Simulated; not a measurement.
# The iron atom (quintet): density functionals in def2-SVPD, part 2 of 2

Gaussian basis; def2-SVPD, all electrons in the functionals, frozen cores in the correlation of double hybrids and RPA.

### 12 BHLYP (unrestricted)

File in.yaml:

```yaml
crystal:
  periodic: [false, false, false]
  atoms:
    - {symbol: Fe, position_ang: [0.000000, 0.000000, 0.000000]}
basis:
  gaussian: {orbitals: def2-SVPD}
magnetization: {spin_polarized: true, initial_magnetization: 4}
hamiltonian: {xc: {name: BHLYP}}
```

The run is started by

```console
dft run in.yaml --threads 1 --pin off --events-out ev --progress --plain --max-ram 2393MiB
```

The log of the run:

```text
Functional definition: BHLYP
  name "BHLYP"
  cite "Becke, J. Chem. Phys. 98, 1372 (1993) doi:10.1063/1.464304"
  cite "Becke, Phys. Rev. A 38, 3098 (1988) doi:10.1103/PhysRevA.38.3098"
  cite "Lee, Yang & Parr, Phys. Rev. B 37, 785 (1988) doi:10.1103/PhysRevB.37.785"
  parameter a = 0.5
  exchange = (1 - a)*b88_x + a*exact_x
  correlation = lyp_c
245 factors; integrals over basis functions are off by at most 2.6e-4 eV
mean field evaluation 1: about -34375.0744 eV, gradient 3.0e1 eV
mean field evaluation 2: about -34349.3141 eV, gradient 8.1e1 eV
mean field evaluation 4: about -34378.4148 eV, gradient 2.6e0 eV
mean field evaluation 8: about -34378.5372 eV, gradient 1.6e0 eV
mean field evaluation 16: about -34380.8364 eV, gradient 8.3e-2 eV
mean field evaluation 32: about -34380.8364 eV, gradient 8.0e-3 eV
mean field -34380.83644738 eV, -1263.4724352734 hartree, gradient 3.3e-6 eV, S^2 6.005155; 1 other end points of the search recorded, 0 dependent functions left out
reference -34380.83654641 eV, -1263.4724389126 hartree; 15, 11 occupied and 19, 23 virtual orbitals, 245 factors
Total energy: -34380.83654641 eV, -1263.4724389126 hartree
```

It took 0.84 s on 1 thread of AMD EPYC 9R45, shared host.

From the report: ⟨S²⟩ of the determinant 6.005 (pure quintet: 6.00).

### 13 CAM-B3LYP (unrestricted)

Edit in.yaml of step 12 so:

```diff
@@ -7,2 +7,2 @@
 magnetization: {spin_polarized: true, initial_magnetization: 4}
-hamiltonian: {xc: {name: BHLYP}}
+hamiltonian: {xc: {name: CAM-B3LYP}}
```

Launched as before.

The log of the run (excerpt; [...] marks lines left out):

```text
Functional definition: CAM-B3LYP
  name "CAM-B3LYP"
  cite "Yanai, Tew & Handy, Chem. Phys. Lett. 393, 51 (2004) doi:10.1016/j.cplett.2004.06.011"
  cite "Iikura, Tsuneda, Yanai & Hirao, J. Chem. Phys. 115, 3540 (2001) doi:10.1063/1.1383587"
  cite "Becke, Phys. Rev. A 38, 3098 (1988) doi:10.1103/PhysRevA.38.3098"
  cite "Lee, Yang & Parr, Phys. Rev. B 37, 785 (1988) doi:10.1103/PhysRevB.37.785"
  cite "Vosko, Wilk & Nusair, Can. J. Phys. 58, 1200 (1980) doi:10.1139/p80-159"
[...]
  # Exact exchange under (alpha + beta erf(omega r))/r, Becke's under what is left of 1/r.
[...]
245 factors; integrals over basis functions are off by at most 2.6e-4 eV
54 factors; integrals over basis functions are off by at most 3.2e-4 eV
[...]
mean field -34383.01467945 eV, -1263.5524838255 hartree, gradient 8.2e-6 eV, S^2 6.004583; 4 other end points of the search recorded, 0 dependent functions left out
reference -34383.01475261 eV, -1263.5524865141 hartree; 15, 11 occupied and 19, 23 virtual orbitals, 245 factors
Total energy: -34383.01475261 eV, -1263.5524865141 hartree
```

Wall time 0.87 s (1 thread of AMD EPYC 9R45, shared host).

From the report: ⟨S²⟩ of the determinant 6.005 (pure quintet: 6.00).

### 14 wB97X-V (unrestricted)

Edit in.yaml of step 13 so:

```diff
@@ -7,2 +7,2 @@
 magnetization: {spin_polarized: true, initial_magnetization: 4}
-hamiltonian: {xc: {name: CAM-B3LYP}}
+hamiltonian: {xc: {name: wB97X-V}}
```

The command is unchanged.

The log of the run (excerpt; [...] marks lines left out):

```text
Functional definition: wB97X-V
  name "wB97X-V"
  cite "Mardirossian & Head-Gordon, Phys. Chem. Chem. Phys. 16, 9904 (2014) doi:10.1039/C3CP54374A"
  cite "Becke, J. Chem. Phys. 107, 8554 (1997) doi:10.1063/1.475007"
  cite "Vydrov & Van Voorhis, J. Chem. Phys. 133, 244103 (2010) doi:10.1063/1.3521275"
[...]
      + integral(e_c_pw_opposite_spin*poly(b97_u_opposite, cos0, cos1)) + vv10(b, c)
245 factors; integrals over basis functions are off by at most 2.6e-4 eV
53 factors; integrals over basis functions are off by at most 1.4e-4 eV
[...]
mean field -34376.79686638 eV, -1263.3239834095 hartree, gradient 5.0e-6 eV, S^2 6.004424; 4 other end points of the search recorded, 0 dependent functions left out
reference -34376.79686552 eV, -1263.3239833782 hartree; 15, 11 occupied and 19, 23 virtual orbitals, 245 factors
Total energy: -34376.79686552 eV, -1263.3239833782 hartree
```

Run time: 2.4 s. Hardware: 1 thread of AMD EPYC 9R45, shared host.

From the report: ⟨S²⟩ of the determinant 6.004 (pure quintet: 6.00).

### 15 wB97M-V (unrestricted)

Edit in.yaml of step 14 so:

```diff
@@ -7,2 +7,3 @@
 magnetization: {spin_polarized: true, initial_magnetization: 4}
-hamiltonian: {xc: {name: wB97X-V}}
+hamiltonian: {xc: {name: wB97M-V}}
+output: {orbitals: {seedname: orbitals}}
```

Same command.

The log of the run (excerpt; [...] marks lines left out):

```text
Functional definition: wB97M-V
  name "wB97M-V"
  cite "Mardirossian & Head-Gordon, J. Chem. Phys. 144, 214110 (2016) doi:10.1063/1.4952647"
  cite "Becke, J. Chem. Phys. 107, 8554 (1997) doi:10.1063/1.475007"
  cite "Vydrov & Van Voorhis, J. Chem. Phys. 133, 244103 (2010) doi:10.1063/1.3521275"
  # Of w^i u^j: cxij and so on, Table III.
[...]
  gx(w, u) = 1 - cx + cx01*u + cx10*w
  gss(w, u) = css00 + css04*u^4 + css10*w + css20*w^2 + css43*w^4*u^3
  gos(w, u) = cos00 + cos10*w + (cos20 + cos21*u)*w^2 + (cos60 + cos61*u)*w^6
[...]
      + integral(e_c_pw_mod_opposite_spin*gos(b97_w_opposite, b97_u_opposite)) + vv10(b, c)
245 factors; integrals over basis functions are off by at most 2.6e-4 eV
53 factors; integrals over basis functions are off by at most 1.4e-4 eV
[...]
mean field -34379.25064826 eV, -1263.4141582305 hartree, gradient 1.5e-6 eV, S^2 6.003702; 4 other end points of the search recorded, 0 dependent functions left out
reference -34379.25068159 eV, -1263.4141594553 hartree; 15, 11 occupied and 19, 23 virtual orbitals, 245 factors
Total energy: -34379.25068159 eV, -1263.4141594553 hartree
```

It took 2.4 s on 1 thread of AMD EPYC 9R45, shared host.

From the report: ⟨S²⟩ of the determinant 6.004 (pure quintet: 6.00).

### 16 HSE06 (unrestricted)

Edit in.yaml of step 15 so:

```diff
@@ -7,3 +7,2 @@
 magnetization: {spin_polarized: true, initial_magnetization: 4}
-hamiltonian: {xc: {name: wB97M-V}}
-output: {orbitals: {seedname: orbitals}}
+hamiltonian: {xc: {name: HSE06}}
```

Launched as before.

The log of the run (excerpt; [...] marks lines left out):

```text
Functional definition: HSE06
  name "HSE06"
  cite "Heyd, Scuseria & Ernzerhof, J. Chem. Phys. 118, 8207 (2003) doi:10.1063/1.1564060"
  cite "Krukau, Vydrov, Izmaylov & Scuseria, J. Chem. Phys. 125, 224106 (2006) doi:10.1063/1.2404663"
  cite "Heyd & Scuseria, J. Chem. Phys. 120, 7274 (2004) doi:10.1063/1.1668634"
  cite "Ernzerhof & Perdew, J. Chem. Phys. 109, 3313 (1998) doi:10.1063/1.476928"
  cite "Perdew, Burke & Ernzerhof, Phys. Rev. Lett. 77, 3865 (1996) doi:10.1103/PhysRevLett.77.3865"
  parent pbe
[...]
  # The whole range is PBE's own exchange, as in plane waves. The composition of these papers is wPBEh.
[...]
245 factors; integrals over basis functions are off by at most 2.6e-4 eV
30 factors; integrals over basis functions are off by at most 6.0e-5 eV
[...]
mean field -34374.88472892 eV, -1263.2537136541 hartree, gradient 3.2e-6 eV, S^2 6.007347; 5 other end points of the search recorded, 0 dependent functions left out
reference -34374.88475859 eV, -1263.2537147446 hartree; 15, 11 occupied and 19, 23 virtual orbitals, 245 factors
Total energy: -34374.88475859 eV, -1263.2537147446 hartree
```

It took 1.4 s on 1 thread of AMD EPYC 9R45, shared host.

From the report: ⟨S²⟩ of the determinant 6.007 (pure quintet: 6.00).

### 17 B2PLYP (unrestricted)

Edit in.yaml of step 16 so:

```diff
@@ -7,2 +7,3 @@
 magnetization: {spin_polarized: true, initial_magnetization: 4}
-hamiltonian: {xc: {name: HSE06}}
+hamiltonian: {xc: {name: B2PLYP}}
+correlation: {electrons: outside_noble_gas}
```

Launched as before.

The log of the run (excerpt; [...] marks lines left out):

```text
Functional definition: B2PLYP
  name "B2PLYP"
  cite "Grimme, J. Chem. Phys. 124, 034108 (2006) doi:10.1063/1.2148954"
  cite "Becke, Phys. Rev. A 38, 3098 (1988) doi:10.1103/PhysRevA.38.3098"
  cite "Lee, Yang & Parr, Phys. Rev. B 37, 785 (1988) doi:10.1103/PhysRevB.37.785"
[...]
245 factors; integrals over basis functions are off by at most 2.6e-4 eV
[...]
mean field -34372.23792776 eV, -1263.1564455057 hartree, gradient 4.2e-6 eV, S^2 6.006831; 2 other end points of the search recorded, 0 dependent functions left out
9 core orbitals not correlated: weight in the atoms' cores, before any rotation towards them, 1.000 or more for the frozen orbitals, at most 0.000 for the correlated occupied ones
reference -34372.23802050 eV, -1263.1564489138 hartree; 6, 2 occupied and 19, 23 virtual orbitals, 245 factors
second order -3.53944122 eV of doubles, -0.00000000 eV of singles
Total energy: -34373.19366963 eV, -1263.1915683715 hartree
```

It took 1.1 s on 1 thread of AMD EPYC 9R45, shared host.

From the report: ⟨S²⟩ of the determinant 6.007 (pure quintet: 6.00).

### 18 PBE-QIDH (unrestricted)

Edit in.yaml of step 17 so:

```diff
@@ -7,3 +7,3 @@
 magnetization: {spin_polarized: true, initial_magnetization: 4}
-hamiltonian: {xc: {name: B2PLYP}}
+hamiltonian: {xc: {name: PBE-QIDH}}
 correlation: {electrons: outside_noble_gas}
```

Same command.

The log of the run (excerpt; [...] marks lines left out):

```text
Functional definition: PBE-QIDH
  name "PBE-QIDH"
  cite "Brémond, Sancho-García, Pérez-Jiménez & Adamo, J. Chem. Phys. 141, 031101 (2014) doi:10.1063/1.4890314"
  cite "Perdew, Burke & Ernzerhof, Phys. Rev. Lett. 77, 3865 (1996) doi:10.1103/PhysRevLett.77.3865"
[...]
245 factors; integrals over basis functions are off by at most 2.6e-4 eV
[...]
mean field -34366.77858695 eV, -1262.9558184313 hartree, gradient 5.1e-8 eV, S^2 6.009752; 6 other end points of the search recorded, 0 dependent functions left out
9 core orbitals not correlated: weight in the atoms' cores, before any rotation towards them, 1.000 or more for the frozen orbitals, at most 0.000 for the correlated occupied ones
reference -34366.77859575 eV, -1262.9558187547 hartree; 6, 2 occupied and 19, 23 virtual orbitals, 245 factors
second order -3.27874998 eV of doubles, -0.00000000 eV of singles
Total energy: -34367.87151241 eV, -1262.9959827012 hartree
```

It took 1.3 s on 1 thread of AMD EPYC 9R45, shared host.

From the report: ⟨S²⟩ of the determinant 6.010 (pure quintet: 6.00).

### 19 RPA-PBE

File in.yaml:

```yaml
crystal:
  periodic: [false, false, false]
  atoms:
    - {symbol: Fe, position_ang: [0.000000, 0.000000, 0.000000]}
basis:
  gaussian: {orbitals: def2-SVPD}
magnetization: {spin_polarized: true, initial_magnetization: 4}
hamiltonian: {xc: {name: PBE}}
correlation: {method: rpa, electrons: outside_noble_gas}
```

The command is unchanged.

The log of the run (excerpt; [...] marks lines left out):

```text
Functional definition: PBE
  name "PBE"
  cite "Perdew, Burke & Ernzerhof, Phys. Rev. Lett. 77, 3865 (1996) doi:10.1103/PhysRevLett.77.3865"
  parent pbe
[...]
245 factors; integrals over basis functions are off by at most 2.6e-4 eV
[...]
mean field -34374.12056874 eV, -1263.2256312853 hartree, gradient 9.7e-6 eV, S^2 6.006073; 20 other end points of the search recorded, 0 dependent functions left out
9 core orbitals not correlated: weight in the atoms' cores, before any rotation towards them, 1.000 or more for the frozen orbitals, at most 0.000 for the correlated occupied ones
reference -34346.64010453 eV, -1262.2157428526 hartree; 6, 2 occupied and 19, 23 virtual orbitals, 245 factors
Total energy: -34353.13561774 eV, -1262.4544485603 hartree
```

It took 4.2 s on 1 thread of AMD EPYC 9R45, shared host.

From the report: ⟨S²⟩ of the determinant 6.006 (pure quintet: 6.00).

### 20 Side by side

```tsv
functional	energy (eV)	⟨S²⟩	time
SPW92	-34313.1514	6.005	1.1 s
PBE	-34374.1206	6.006	3.7 s
BLYP	-34382.5074	6.004	12 s
revPBE	-34378.0191	6.007	3.9 s
r2SCAN	-34380.2559	6.012	6 s
B97M-V	-34373.2849	6.009	16 s
PBE0	-34375.0420	6.007	0.78 s
B3LYP	-34382.0765	6.005	1.1 s
r2SCANh	-34380.0687	6.013	2.5 s
r2SCAN0	-34379.8392	6.012	1.8 s
BHLYP	-34380.8365	6.005	0.84 s
CAM-B3LYP	-34383.0148	6.005	0.87 s
wB97X-V	-34376.7969	6.004	2.4 s
wB97M-V	-34379.2507	6.004	2.4 s
HSE06	-34374.8848	6.007	1.4 s
B2PLYP	-34373.1937	6.007	1.1 s
PBE-QIDH	-34367.8715	6.010	1.3 s
RPA-PBE	-34353.1356	6.006	4.2 s
```

Orbital levels of the runs that wrote orbitals: PBE HOMO -3.99, LUMO -3.81 eV; PBE0 HOMO -5.29, LUMO -2.13 eV; wB97M-V HOMO -7.31, LUMO 0.42 eV.

### 21 What came out

What follows sums up all 2 parts.

```
                quantity                     value
spread of total energies                   69.9 eV
       quickest, slowest  PBE0 0.78 s, B97M-V 16 s
```

What this shows: Total energies of different functionals can't be ranked; only differences within one functional count. These atomic energies are the zero for atomisation energies at the same level.
